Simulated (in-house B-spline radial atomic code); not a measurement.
# Db⁶⁴⁺: excited configurations

How much energy does it take to promote electrons of Db⁶⁴⁺ to other shells? Each configuration is solved by itself and compared with the reference.

The numbers are computed with in-house B-spline radial atomic code version 1 (Dirac-Hartree-Fock, average of configuration, Fermi nucleus, basis-set limit), except any that are marked as measured or tabulated.

**1. The atom as given**

- element: dubnium (Z = 105)
- charge: +64
- electrons: 41
- configuration: [Kr] 4d5
- Hamiltonian: Dirac-Coulomb
- nucleus: Fermi, rms radius 5.960 fm

The outer shells:

[Kr] 4d5
```
[Kr] core
4d [↑ ][↑ ][↑ ][↑ ][↑ ]
```

The boxes draw the filling by Hund's rule, which heavy ions in jj coupling don't follow; these runs average over all states of the configuration.

Settings of the run:

```ini
Z = 105
electrons = 41.0
configuration = [Kr] 4d5
hamiltonian = dirac
method = hf
spin_polarised = False
nucleus = fermi
rms_radius = 5.959947587995139
mass_number = 268
atomic_mass = 268.125669
speed_of_light = 137.035999084
```

The reference is known from an earlier run: -36288.595134 hartree in all. Up to eight levels, counted from the top:

```csv
orbital,occupation,energy (eV),<r> (bohr)
3p3/2,4,-9921.62,0.1304
3d3/2,4,-9245.16,0.1116
3d5/2,6,-8900.53,0.1174
4s1/2,2,-5676.80,0.2401
4p1/2,2,-5460.77,0.2349
4p3/2,4,-4837.96,0.2650
4d3/2,2,-4535.13,0.2521
4d5/2,3,-4419.19,0.2601
```

**2. Configuration [Ar] 3d10 4s2 4p4 4d5 6p1 6f1**

The settings differ from step 1 so:

```diff
@@ -2,3 +2,3 @@
 electrons = 41.0
-configuration = [Kr] 4d5
+configuration = [Ar] 3d10 4s2 4p4 4d5 6p1 6f1
 hamiltonian = dirac
```

Results of the run (chosen fields of its result record, rounded):

```text
{
  "status": "converged",
  "iterations": 8,
  "energy [hartree]": {"total": -36051.6006384, "kinetic": 49265.3820166, "nuclear": -91106.4967367, "coulomb": 6211.2349222, "exact_exchange": -421.720840449},
  "breit [hartree]": {"gaunt": 65.58737, "retardation": -6.58018, "frequency_dependence": -1.878947},
  "qed [hartree]": {"self_energy": 61.96862, "uehling": -19.44646, "wichmann_kroll": 1.177274},
  "recoil [hartree]": 0.04103725,
  "total_with_corrections [hartree]": -35950.7319164,
  "orbitals [hartree, bohr; first row names the columns]": [
    ["name", "occ", "eps", "<r>"],
    ["1s1/2", 2.0, -6102.2016, 0.011059],
    ["2s1/2", 2.0, -1327.1197, 0.045416],
    ["2p1/2", 2.0, -1290.4654, 0.035947],
    ["2p3/2", 4.0, -1011.4603, 0.048045],
    ["3s1/2", 2.0, -454.50283, 0.11803],
    ["3p1/2", 2.0, -437.90385, 0.10991],
    ["3p3/2", 4.0, -368.98615, 0.13029],
    ["3d3/2", 4.0, -344.37279, 0.11144],
    ["3d5/2", 6.0, -331.65342, 0.11717],
    ["4s1/2", 2.0, -211.44047, 0.239],
    ["4p1/2", 1.3333, -204.0037, 0.23358],
    ["4p3/2", 2.6667, -180.87826, 0.26325],
    ["4d3/2", 2.0, -169.69498, 0.25036],
    ["4d5/2", 3.0, -165.37382, 0.25808],
    ["6p1/2", 0.33333, -75.95204, 0.62991],
    ["6p3/2", 0.66667, -70.615466, 0.67838],
    ["6f5/2", 0.42857, -63.572921, 0.67466],
    ["6f7/2", 0.57143, -63.215286, 0.67937]
  ],
  "sum_r [bohr^k]": {"-1": 868.1451, "1": 6.608837, "2": 2.120618},
  "energy_minus_base [hartree]": 236.994496,
  "energy_minus_base_with_corrections [hartree]": 236.417078
}
```

Run time: 1.4 s. Hardware: 1 thread, shared host.

energy_minus_base is the energy less that of the reference run.

**3. Run with [Ar] 3d9 4s2 4p5 4d5 5p1 6p1**

The settings differ from step 2 so:

```diff
@@ -2,3 +2,3 @@
 electrons = 41.0
-configuration = [Ar] 3d10 4s2 4p4 4d5 6p1 6f1
+configuration = [Ar] 3d9 4s2 4p5 4d5 5p1 6p1
 hamiltonian = dirac
```

Main fields:

```text
{
  "status": "converged",
  "iterations": 55,
  "energy [hartree]": {"total": -35950.879864, "kinetic": 49215.5681027, "nuclear": -90893.4346082, "coulomb": 6142.15477002, "exact_exchange": -415.168128561},
  "breit [hartree]": {"gaunt": 65.52393, "retardation": -6.583667, "frequency_dependence": -1.901608},
  "qed [hartree]": {"self_energy": 62.0689, "uehling": -19.46716, "wichmann_kroll": 1.178757},
  "recoil [hartree]": 0.04101391,
  "total_with_corrections [hartree]": -35850.0196994,
  "orbitals [hartree, bohr; first row names the columns]": [
    ["name", "occ", "eps", "<r>"],
    ["1s1/2", 2.0, -6104.6317, 0.01106],
    ["2s1/2", 2.0, -1330.1043, 0.04541],
    ["2p1/2", 2.0, -1293.4102, 0.035942],
    ["2p3/2", 4.0, -1014.4252, 0.048025],
    ["3s1/2", 2.0, -456.25766, 0.11779],
    ["3p1/2", 2.0, -439.76553, 0.10964],
    ["3p3/2", 4.0, -370.47991, 0.12993],
    ["3d3/2", 3.6, -346.44727, 0.11098],
    ["3d5/2", 5.4, -333.63304, 0.11667],
    ["4s1/2", 2.0, -211.98542, 0.23825],
    ["4p1/2", 1.6667, -204.38162, 0.2327],
    ["4p3/2", 3.3333, -181.04062, 0.26238],
    ["4d3/2", 2.0, -170.01074, 0.24936],
    ["4d5/2", 3.0, -165.63868, 0.25712],
    ["5p1/2", 0.33333, -109.0037, 0.36454],
    ["5p3/2", 0.66667, -93.450566, 0.64434],
    ["6p1/2", 0.33333, -83.307097, 0.67302],
    ["6p3/2", 0.66667, -83.532116, 0.48159]
  ],
  "sum_r [bohr^k]": {"-1": 866.1164, "1": 6.486557, "2": 1.86147},
  "energy_minus_base [hartree]": 337.71527,
  "energy_minus_base_with_corrections [hartree]": 337.129295
}
```

Wall time 5.8 s (1 thread, shared host).

**4. Energies above the reference**

| net move | configuration | energy above the reference (eV) | with Breit, QED, recoil (eV) | largest <r> (bohr) |
| --- | --- | --- | --- | --- |
| 2×4p → 6f, 6p | [Ar] 3d10 4s2 4p4 4d5 6p1 6f1 | 6448.95 | 6433.24 | 0.679 |
| 3d, 4p → 5p, 6p | [Ar] 3d9 4s2 4p5 4d5 5p1 6p1 | 9189.70 | 9173.76 | 0.673 |

**Reading.** At the bottom stands 2×4p → 6f, 6p (6448.95 eV), at the top 3d, 4p → 5p, 6p (9189.70 eV). Koopmans' estimate of the ionisation threshold is 4419.19 eV; 2 configurations exceed it by over 2 % and could autoionise. Two partly filled shells share a symmetry and can mix in the average, which may lower the energy, for: 2×4p → 6f, 6p; 3d, 4p → 5p, 6p. These are averages over configurations, without correlation, not spectroscopic levels.
